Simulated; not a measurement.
# C: W on a C site

What does W on a C site do to the electrons of C (R-3m host)? The defect is relaxed in a supercell and its densities are compared with the perfect crystal's.

Program: an electronic-structure code. Level of theory: DFT PBE, scalar-relativistic, plane waves, PAW. These are calculated values, not measurements.

## (1) Starting point

Symmetry: R-3m, No. 166, trigonal system. Conventional cell: a = 2.456 Å, b = 2.456 Å, c = 10.041 Å, α = 90.00°, β = 90.00°, γ = 120.00°. Around C (site symmetry 3m) lie 3 C at 1.42 Å.

Structure file:

```
CELL_PARAMETERS angstrom
-4.91212 -2.83601 6.69402
4.91212 -2.83601 6.69402
0.00000 5.67202 6.69402
ATOMIC_POSITIONS crystal
C 0.91800 0.16800 0.16800
C 0.41800 0.16800 0.16800
C 0.66800 0.41800 0.16800
C 0.91800 0.66800 0.16800
C 0.66800 0.16800 0.41800
C 0.91800 0.41800 0.41800
C 0.91800 0.16800 0.66800
C 0.16800 0.41800 0.16800
C 0.41800 0.66800 0.16800
C 0.66800 0.91800 0.16800
C 0.16800 0.16800 0.41800
C 0.41800 0.41800 0.41800
C 0.66800 0.66800 0.41800
C 0.91800 0.91800 0.41800
C 0.41800 0.16800 0.66800
C 0.66800 0.41800 0.66800
C 0.91800 0.66800 0.66800
C 0.66800 0.16800 0.91800
C 0.91800 0.41800 0.91800
C 0.16800 0.91800 0.16800
C 0.16800 0.66800 0.41800
C 0.41800 0.91800 0.41800
C 0.16800 0.41800 0.66800
C 0.41800 0.66800 0.66800
C 0.66800 0.91800 0.66800
C 0.16800 0.16800 0.91800
C 0.41800 0.41800 0.91800
C 0.66800 0.66800 0.91800
C 0.91800 0.91800 0.91800
C 0.16800 0.91800 0.66800
C 0.16800 0.66800 0.91800
C 0.41800 0.91800 0.91800
C 0.58200 0.08200 0.08200
C 0.83200 0.33200 0.08200
C 0.83200 0.08200 0.33200
C 0.08200 0.08200 0.08200
C 0.33200 0.33200 0.08200
C 0.58200 0.58200 0.08200
C 0.83200 0.83200 0.08200
C 0.33200 0.08200 0.33200
C 0.58200 0.33200 0.33200
C 0.83200 0.58200 0.33200
C 0.58200 0.08200 0.58200
C 0.83200 0.33200 0.58200
C 0.83200 0.08200 0.83200
C 0.08200 0.58200 0.08200
C 0.33200 0.83200 0.08200
C 0.08200 0.33200 0.33200
C 0.33200 0.58200 0.33200
C 0.58200 0.83200 0.33200
C 0.08200 0.08200 0.58200
C 0.33200 0.33200 0.58200
C 0.58200 0.58200 0.58200
C 0.83200 0.83200 0.58200
C 0.33200 0.08200 0.83200
C 0.58200 0.33200 0.83200
C 0.83200 0.58200 0.83200
C 0.08200 0.83200 0.33200
C 0.08200 0.58200 0.58200
C 0.33200 0.83200 0.58200
C 0.08200 0.33200 0.83200
C 0.33200 0.58200 0.83200
C 0.58200 0.83200 0.83200
C 0.08200 0.83200 0.83200
```

The runs take a perfect supercell of 64 atoms; the defect goes to fractional position (0.918, 0.168, 0.168).

## (2) The perfect supercell

Contents of input.yaml:

```yaml
crystal:
  lattice:
    - [-4.912115, -2.836011, 6.694023]
    - [4.912115, -2.836011, 6.694023]
    - [0.0, 5.672022, 6.694023]
  atoms:
    - { symbol: C, position: [0.918, 0.168, 0.168] }
    - { symbol: C, position: [0.418, 0.168, 0.168] }
    - { symbol: C, position: [0.668, 0.418, 0.168] }
    - { symbol: C, position: [0.918, 0.668, 0.168] }
    - { symbol: C, position: [0.668, 0.168, 0.418] }
    - { symbol: C, position: [0.918, 0.418, 0.418] }
    - { symbol: C, position: [0.918, 0.168, 0.668] }
    - { symbol: C, position: [0.168, 0.418, 0.168] }
    - { symbol: C, position: [0.418, 0.668, 0.168] }
    - { symbol: C, position: [0.668, 0.918, 0.168] }
    - { symbol: C, position: [0.168, 0.168, 0.418] }
    - { symbol: C, position: [0.418, 0.418, 0.418] }
    - { symbol: C, position: [0.668, 0.668, 0.418] }
    - { symbol: C, position: [0.918, 0.918, 0.418] }
    - { symbol: C, position: [0.418, 0.168, 0.668] }
    - { symbol: C, position: [0.668, 0.418, 0.668] }
    - { symbol: C, position: [0.918, 0.668, 0.668] }
    - { symbol: C, position: [0.668, 0.168, 0.918] }
    - { symbol: C, position: [0.918, 0.418, 0.918] }
    - { symbol: C, position: [0.168, 0.918, 0.168] }
    - { symbol: C, position: [0.168, 0.668, 0.418] }
    - { symbol: C, position: [0.418, 0.918, 0.418] }
    - { symbol: C, position: [0.168, 0.418, 0.668] }
    - { symbol: C, position: [0.418, 0.668, 0.668] }
    - { symbol: C, position: [0.668, 0.918, 0.668] }
    - { symbol: C, position: [0.168, 0.168, 0.918] }
    - { symbol: C, position: [0.418, 0.418, 0.918] }
    - { symbol: C, position: [0.668, 0.668, 0.918] }
    - { symbol: C, position: [0.918, 0.918, 0.918] }
    - { symbol: C, position: [0.168, 0.918, 0.668] }
    - { symbol: C, position: [0.168, 0.668, 0.918] }
    - { symbol: C, position: [0.418, 0.918, 0.918] }
    - { symbol: C, position: [0.582, 0.082, 0.082] }
    - { symbol: C, position: [0.832, 0.332, 0.082] }
    - { symbol: C, position: [0.832, 0.082, 0.332] }
    - { symbol: C, position: [0.082, 0.082, 0.082] }
    - { symbol: C, position: [0.332, 0.332, 0.082] }
    - { symbol: C, position: [0.582, 0.582, 0.082] }
    - { symbol: C, position: [0.832, 0.832, 0.082] }
    - { symbol: C, position: [0.332, 0.082, 0.332] }
    - { symbol: C, position: [0.582, 0.332, 0.332] }
    - { symbol: C, position: [0.832, 0.582, 0.332] }
    - { symbol: C, position: [0.582, 0.082, 0.582] }
    - { symbol: C, position: [0.832, 0.332, 0.582] }
    - { symbol: C, position: [0.832, 0.082, 0.832] }
    - { symbol: C, position: [0.082, 0.582, 0.082] }
    - { symbol: C, position: [0.332, 0.832, 0.082] }
    - { symbol: C, position: [0.082, 0.332, 0.332] }
    - { symbol: C, position: [0.332, 0.582, 0.332] }
    - { symbol: C, position: [0.582, 0.832, 0.332] }
    - { symbol: C, position: [0.082, 0.082, 0.582] }
    - { symbol: C, position: [0.332, 0.332, 0.582] }
    - { symbol: C, position: [0.582, 0.582, 0.582] }
    - { symbol: C, position: [0.832, 0.832, 0.582] }
    - { symbol: C, position: [0.332, 0.082, 0.832] }
    - { symbol: C, position: [0.582, 0.332, 0.832] }
    - { symbol: C, position: [0.832, 0.582, 0.832] }
    - { symbol: C, position: [0.082, 0.832, 0.332] }
    - { symbol: C, position: [0.082, 0.582, 0.582] }
    - { symbol: C, position: [0.332, 0.832, 0.582] }
    - { symbol: C, position: [0.082, 0.332, 0.832] }
    - { symbol: C, position: [0.332, 0.582, 0.832] }
    - { symbol: C, position: [0.582, 0.832, 0.832] }
    - { symbol: C, position: [0.082, 0.832, 0.832] }
basis:
  ecutwfc: 420
  fft_grid_basis: typed
kpoints:
  mp_grid: { grid: [3, 3, 3] }
hamiltonian:
  xc: pbe
  pseudopotentials: { kind: paw }
scf:
  occupations: { method: gaussian, width: 0.05 }
output:
  forces: true
  stress: false
  eigenvalues: true
  bader: false
  write_density: true
  volumetric_format: npy
```

The run is started by

```
$ dft run input.yaml --threads 4 --pin off --max-ram 10240MiB --backend cpu --events-out ev --progress --plain --runs-dir out
```

Output, shortened:

```text
Warning: RAYON_NUM_THREADS=4 ignored (pool sized by the plan → 4); use --threads N
[...]
Pseudopotentials: kind: paw
Pseudopotential: C, paw, valence charge 4, recommended cutoff 420 eV (normal), C.paw
Functional definition: PBE
[...]
Crystal: 64 atoms, lattice volume = 559.519 Å³
Basis set: ecut = 420 eV, 10931 PW (Γ), exchange–correlation on 120×120×120 points (8 copies of the dense FFT grid, shifted against one another)
Bands: 192, of which v1, the nominal top of the filled ones, is band 128 counted from 1 (127 counted from 0)
Symmetry: 384 space group operations
Space group: R-3m (ITA 166), of the structure as read, at distance tolerance 8.2e-5 Å
k-points: 6 of 27
[...]
SCF iter   6: F=-16058.601700 eV  HF=-16058.601700 eV  |F-HF|=2.22e-8  |Δ(HF+E_count)|=   2.84e-8  Δρ=3.20e-6  dr2=7.36e-8  ethr=3.91e-11  ⟨swp⟩=8.8  Hψ=4606  notcnv=0
[...]
SCF converged after 6 iterations
Free energy (F): -16058.601700 eV
[...]
E sigma→0 (E₀):  -16058.601700 eV
Fermi energy:    7.089671 eV
[...]
--- Forces (eV/Å), atoms counted from 1 ---
  atom   1  C      0.00000000    -0.00000000    -0.85863831
  atom   2  C      0.00000000     0.00000000    -0.85863831
  atom   3  C     -0.00000000     0.00000000    -0.85863831
  atom   4  C      0.00000000    -0.00000000    -0.85863831
  atom   5  C     -0.00000000    -0.00000000    -0.85863831
  atom   6  C      0.00000000    -0.00000000    -0.85863831
  atom   7  C      0.00000000     0.00000000    -0.85863831
  atom   8  C     -0.00000000    -0.00000000    -0.85863831
[...]
--- Band table (eV; the first three rows and the last of 6) ---
[...]
```

It took 7.6 s on 4 threads of Intel Xeon 6975P-C (Granite Rapids), shared host; peak memory 2.8 GiB.

## (3) Relaxing the defect cell

Atoms within 3.2 Å of the site are nudged at random by about 0.03 Å, and the nearest get small starting moments, so that symmetry and spin can break.

Edit input.yaml of step 2 so:

```diff
@@ -6,7 +6,7 @@
   atoms:
-    - { symbol: C, position: [0.918, 0.168, 0.168] }
+    - { symbol: W, position: [0.9196466995, 0.1661955056, 0.169147415], spin: 0.5 }
     - { symbol: C, position: [0.418, 0.168, 0.168] }
-    - { symbol: C, position: [0.668, 0.418, 0.168] }
+    - { symbol: C, position: [0.6697644135, 0.4231157042, 0.1680349852] }
     - { symbol: C, position: [0.918, 0.668, 0.168] }
-    - { symbol: C, position: [0.668, 0.168, 0.418] }
+    - { symbol: C, position: [0.67343654, 0.1739459794, 0.4088516886] }
     - { symbol: C, position: [0.918, 0.418, 0.418] }
@@ -19,3 +19,3 @@
     - { symbol: C, position: [0.668, 0.668, 0.418] }
-    - { symbol: C, position: [0.918, 0.918, 0.418] }
+    - { symbol: C, position: [0.9130956572, 0.918540222, 0.4179476829] }
     - { symbol: C, position: [0.418, 0.168, 0.668] }
@@ -24,4 +24,4 @@
     - { symbol: C, position: [0.668, 0.168, 0.918] }
-    - { symbol: C, position: [0.918, 0.418, 0.918] }
-    - { symbol: C, position: [0.168, 0.918, 0.168] }
+    - { symbol: C, position: [0.9264476559, 0.4218770058, 0.9079531798] }
+    - { symbol: C, position: [0.1681882266, 0.9135210578, 0.1681565097] }
     - { symbol: C, position: [0.168, 0.668, 0.418] }
@@ -31,3 +31,3 @@
     - { symbol: C, position: [0.668, 0.918, 0.668] }
-    - { symbol: C, position: [0.168, 0.168, 0.918] }
+    - { symbol: C, position: [0.1647714537, 0.1700024683, 0.9188580555] }
     - { symbol: C, position: [0.418, 0.418, 0.918] }
@@ -39,5 +39,5 @@
     - { symbol: C, position: [0.582, 0.082, 0.082] }
-    - { symbol: C, position: [0.832, 0.332, 0.082] }
-    - { symbol: C, position: [0.832, 0.082, 0.332] }
-    - { symbol: C, position: [0.082, 0.082, 0.082] }
+    - { symbol: C, position: [0.8267238022, 0.3267868747, 0.0864012647], spin: 0.5 }
+    - { symbol: C, position: [0.836921018, 0.085091265, 0.331784342], spin: 0.5 }
+    - { symbol: C, position: [0.0862572215, 0.0827902798, 0.0791841773], spin: 0.5 }
     - { symbol: C, position: [0.332, 0.332, 0.082] }
@@ -46,3 +46,3 @@
     - { symbol: C, position: [0.332, 0.082, 0.332] }
-    - { symbol: C, position: [0.582, 0.332, 0.332] }
+    - { symbol: C, position: [0.5864116828, 0.3359915477, 0.3313273257] }
     - { symbol: C, position: [0.832, 0.582, 0.332] }
@@ -63,6 +63,6 @@
     - { symbol: C, position: [0.832, 0.582, 0.832] }
-    - { symbol: C, position: [0.082, 0.832, 0.332] }
+    - { symbol: C, position: [0.0876980789, 0.8292609542, 0.3297229965] }
     - { symbol: C, position: [0.082, 0.582, 0.582] }
     - { symbol: C, position: [0.332, 0.832, 0.582] }
-    - { symbol: C, position: [0.082, 0.332, 0.832] }
+    - { symbol: C, position: [0.0770770418, 0.3389692791, 0.8343202448] }
     - { symbol: C, position: [0.332, 0.582, 0.832] }
@@ -70,2 +70,4 @@
     - { symbol: C, position: [0.082, 0.832, 0.832] }
+magnetization:
+  spin_polarized: true
 basis:
@@ -83,5 +85,10 @@
   stress: false
-  eigenvalues: true
+  eigenvalues: false
   bader: false
-  write_density: true
+  write_density: false
   volumetric_format: npy
+  populations: true
+relax:
+  adjacent_minimum: "off"
+  max_steps: 30
+  f_tol: 0.05
```

The run is started by

```
$ dft run input.yaml --threads 4 --pin off --max-ram 10240MiB --backend cpu --events-out ev --progress --plain --runs-dir out
```

Output:

```text
settings of this run that can trade accuracy for cost: output.eigenvalues: false. Do not mix this run's numbers with those of runs without the same settings; the input reference describes each key
Warning: RAYON_NUM_THREADS=4 ignored (pool sized by the plan → 4); use --threads N
Engine: dft, x86_64-unknown-linux-gnu
[... 1 set-up line as earlier in the session ...]
Pseudopotential: W, paw, valence charge 14, recommended cutoff 420 eV (normal), W.paw
[... 2 set-up lines as earlier in the session ...]
  parameter kappa = 0.804
  parameter beta = 0.06672455060314922
  exchange = pbe_x(kappa = kappa, mu = beta*pi^2/3)
  correlation = pbe_c(beta = beta)
Crystal: 64 atoms, lattice volume = 559.519 Å³
Basis set: ecut = 420 eV, 10931 PW (Γ), exchange–correlation on 120×120×120 points (8 copies of the dense FFT grid, shifted against one another)
Bands: 198, of which v1, the nominal top of the filled ones, is band 133 counted from 1 (132 counted from 0)
Symmetry: 1 space group operations
Space group: P1 (ITA 1), of the structure as read, at distance tolerance 8.2e-5 Å
Magnetic group: BNS 1.1 (UNI 1), of the structure as read, at distance tolerance 8.2e-5 Å
k-points: 14 of 27 (time reversal used)
Non-local potential: W, projectors of the file, l = 0: 3, l = 1: 2, l = 2: 2, l = 3: 1
Non-local potential: C, projectors of the file, l = 0: 2, l = 1: 2, l = 2: 1
PAW form: soft (Blöchl's): semilocal exchange-correlation on the pseudo side does not see the compensation charge
PAW one-centre angular grid: W, 590 points (default); XC on 64 Gauss nodes
PAW one-centre angular grid: C, 110 points (default); XC on 64 Gauss nodes
Initial density: superposition of atomic densities (chi_scale 0.1, normalization cell)
Starting moments: Σ|m| = 2 μB on 4 of 64 sites
Initial wavefunctions: pseudopotential atomic-orbital guess
Functional: x = pbe(κ = 0.804, μ = 0.2195149727645171), c = pbe(β = 0.06672455060314922)
SCF iter   1: F=—  HF=-26136.322300 eV  |F-HF|=—  |Δ(HF+E_count)|=         —  Δρ=7.05e-2 (↑6.88e-2 ↓7.05e-2)  dr2=1.00e2  dr2_m=2.40e-1  M=0.454 μB ∫|m|=0.606 μB  β_m=0.30  ethr=3.10e-3  ⟨swp⟩=5.2  Hψ=24159  notcnv=0  defer=1112
Mixer restart at iter 1: flushing history
preconditioner: auto → Kerker (q_TF=auto, 2.410 Å⁻¹)  [metal: Δε(μ)=0.015 eV  Ē_g=16.085 eV  σ=0.050 eV  W_gap=0.17  n_scr=142 (ndim 8)  ℏωp=25.2 eV  f_vac=0.000  D(μ)=5.03/eV (n_scr^D=14)]
spin=Collinear: Kerker preconditioning applied to the charge; magnetization (m = ρ↑ − ρ↓) channel mixes plain (no charge-response kernel on spin).
SCF iter   2: F=—  HF=-26143.840853 eV  |F-HF|=—  |Δ(HF+E_count)|=    7.52e0  Δρ=5.29e-2 (↑5.11e-2 ↓5.29e-2)  dr2=5.87e1  dr2_m=1.33e-1  M=0.581 μB ∫|m|=0.666 μB  β_m=0.65  ethr=3.10e-3  ⟨swp⟩=2.8  Hψ=9826  notcnv=0  defer=1644
SCF iter   3: F=—  HF=-26158.223309 eV  |F-HF|=—  |Δ(HF+E_count)|=    1.44e1  Δρ=1.37e-2 (↑1.33e-2 ↓1.37e-2)  dr2=1.40e1  dr2_m=5.49e-3  M=0.444 μB ∫|m|=0.568 μB  β_m=0.82  ethr=3.10e-3  ⟨swp⟩=3.0  Hψ=10434  notcnv=0  defer=1644
SCF iter   4: F=—  HF=-26157.276105 eV  |F-HF|=—  |Δ(HF+E_count)|=   9.47e-1  Δρ=7.46e-3 (↑7.46e-3 ↓7.29e-3)  dr2=2.08e0  dr2_m=1.09e-3  M=0.374 μB ∫|m|=0.514 μB  β_m=0.81  ethr=3.10e-3  ⟨swp⟩=2.9  Hψ=7169  notcnv=0  defer=1609
SCF iter   5: F=—  HF=-26157.212470 eV  |F-HF|=—  |Δ(HF+E_count)|=   6.36e-2  Δρ=4.34e-3 (↑4.32e-3 ↓4.34e-3)  dr2=7.66e-1  dr2_m=3.33e-3  M=0.620 μB ∫|m|=0.748 μB  β_m=0.90  ethr=7.81e-4  ⟨swp⟩=2.0  Hψ=7004  notcnv=0  defer=1624
SCF iter   6: F=—  HF=-26157.271234 eV  |F-HF|=—  |Δ(HF+E_count)|=   5.88e-2  Δρ=3.15e-3 (↑3.15e-3 ↓2.82e-3)  dr2=3.92e-1  dr2_m=1.70e-3  M=0.774 μB ∫|m|=0.964 μB  β_m=0.93  ethr=2.88e-4  ⟨swp⟩=2.3  Hψ=8171  notcnv=0  defer=1635
SCF iter   7: F=—  HF=-26157.246726 eV  |F-HF|=—  |Δ(HF+E_count)|=         —  Δρ=1.35e-3 (↑1.26e-3 ↓1.35e-3)  dr2=6.18e-2  dr2_m=3.10e-3  M=1.046 μB ∫|m|=1.309 μB  β_m=0.93  ethr=1.47e-4  ⟨swp⟩=2.7  Hψ=7588  notcnv=0  defer=1635
Mixer restart at iter 7: flushing history
[... 157 lines left out ...]
    - { symbol: C, position: [0.5829740001162245, 0.33649984219533535, 0.3252750363392881] }
    - { symbol: C, position: [0.8339069181858707, 0.5832592497609751, 0.34340061918191356] }
    - { symbol: C, position: [0.5792791191685616, 0.08227156063904317, 0.5723742031886616] }
    - { symbol: C, position: [0.833822236852506, 0.3322408607054378, 0.5944036867358603] }
    - { symbol: C, position: [0.8317526423736479, 0.07963683714208136, 0.8406200541502793] }
    - { symbol: C, position: [0.08450986382615427, 0.5837195527025352, 0.09281151545015767] }
    - { symbol: C, position: [0.33022871232291917, 0.828806730486463, 0.06899061395917322] }
    - { symbol: C, position: [0.09319134429644488, 0.34099602389112016, 0.3528838648375387] }
    - { symbol: C, position: [0.3311723729143326, 0.5831924088524758, 0.32199102285361836] }
    - { symbol: C, position: [0.580378825357353, 0.8283013951248562, 0.3388986414639429] }
    - { symbol: C, position: [0.08431032336423797, 0.08170279205100553, 0.5942562432553171] }
    - { symbol: C, position: [0.33158889824708104, 0.3336233686141184, 0.57216575164531] }
    - { symbol: C, position: [0.5793071887190138, 0.5772860254543714, 0.5881519458476926] }
    - { symbol: C, position: [0.8303004516682827, 0.8313057060262962, 0.5723666450432584] }
    - { symbol: C, position: [0.3305785034065908, 0.08018912838458231, 0.8171631709907469] }
    - { symbol: C, position: [0.5803090636720036, 0.3278422591065183, 0.8390304632664976] }
    - { symbol: C, position: [0.8278652652101658, 0.5822991008726528, 0.8167290586896848] }
    - { symbol: C, position: [0.0848960023245931, 0.8354040881946483, 0.32566105881725876] }
    - { symbol: C, position: [0.08158115922914827, 0.5835436006168586, 0.5720830199072574] }
    - { symbol: C, position: [0.32935628243753656, 0.8272284737861935, 0.5881299405757834] }
    - { symbol: C, position: [0.0823765593177368, 0.33433098717695386, 0.8212483368180885] }
    - { symbol: C, position: [0.3294375997733567, 0.5773402347017536, 0.8380816474562198] }
    - { symbol: C, position: [0.5784708736706404, 0.8304835025560251, 0.8189672897711281] }
    - { symbol: C, position: [0.07992675609449318, 0.8281796569328659, 0.8389828699826792] }
--- Löwdin populations: 64 sites ---
  site symbol       q [e]    m [muB]
     0      W     13.0141     1.2732
     1      C      3.9636     0.0085
     2      C      3.9748     0.0609
     3      C      3.9640     0.0077
     4      C      3.9734     0.0649
     5      C      4.0093     0.0038
     6      C      3.9619     0.0047
     7      C      4.0248     0.0063
     8      C      3.9675     0.0341
     9      C      3.9583     0.0058
    10      C      4.0072     0.0043
    11      C      3.9679     0.0276
    12      C      3.9649     0.0048
    13      C      3.9738     0.0661
    14      C      3.9656     0.0298
    15      C      3.9647     0.0062
    16      C      3.9663     0.0318
    17      C      3.9584     0.0088
    18      C      3.9720     0.0511
    19      C      3.9754     0.0640
    20      C      3.9678     0.0274
    21      C      3.9647     0.0046
    22      C      3.9689     0.0310
    23      C      3.9656     0.0029
    24      C      3.9763     0.0525
    25      C      3.9720     0.0529
    26      C      3.9671     0.0090
    27      C      3.9767     0.0518
    28      C      3.9583     0.0085
    29      C      3.9644     0.0058
    30      C      3.9670     0.0082
    31      C      3.9771     0.0538
    32      C      3.9641     0.0011
    33      C      4.1463    -0.0629
    34      C      4.1499    -0.0661
    35      C      4.1453    -0.0640
    36      C      3.9787     0.0039
    37      C      3.9692    -0.0145
    38      C      3.9646     0.0019
    39      C      3.9765     0.0029
    40      C      3.9857    -0.0280
    41      C      3.9792     0.0040
    42      C      3.9689    -0.0162
    43      C      3.9687    -0.0003
    44      C      3.9629    -0.0011
    45      C      3.9816     0.0051
    46      C      3.9689    -0.0155
    47      C      4.0453    -0.0016
    48      C      3.9764    -0.0180
    49      C      3.9633     0.0001
    50      C      3.9686    -0.0004
    51      C      3.9771    -0.0188
    52      C      3.9629     0.0010
    53      C      3.9687    -0.0165
    54      C      3.9703    -0.0124
    55      C      3.9641    -0.0005
    56      C      3.9705    -0.0119
    57      C      3.9849    -0.0287
    58      C      3.9770    -0.0185
    59      C      3.9627     0.0007
    60      C      3.9907    -0.0261
    61      C      3.9636     0.0034
    62      C      3.9638    -0.0217
    63      C      3.9640    -0.0001
  spilling = 0.008127 (of n_electrons = 266.000000)
settings of this run that can trade accuracy for cost: output.eigenvalues: false. Do not mix this run's numbers with those of runs without the same settings; the input reference describes each key
```

Run time: 13 min. Hardware: 4 threads of Intel Xeon 6975P-C (Granite Rapids), shared host; peak memory 4 GiB.

```tsv
step	energy from step 1 (eV)	largest force component (eV/Å)
1	0.000	46.234
2	-17.751	15.508
3	-22.370	6.299
4	-23.872	6.490
5	-25.448	4.840
6	-26.897	2.887
7	-27.823	1.424
8	-28.233	0.593
9	-28.064	0.278
10	-28.369	0.166
11	-28.368	0.261
12	-28.387	0.045
```

(Continued in part 2 of 4.)
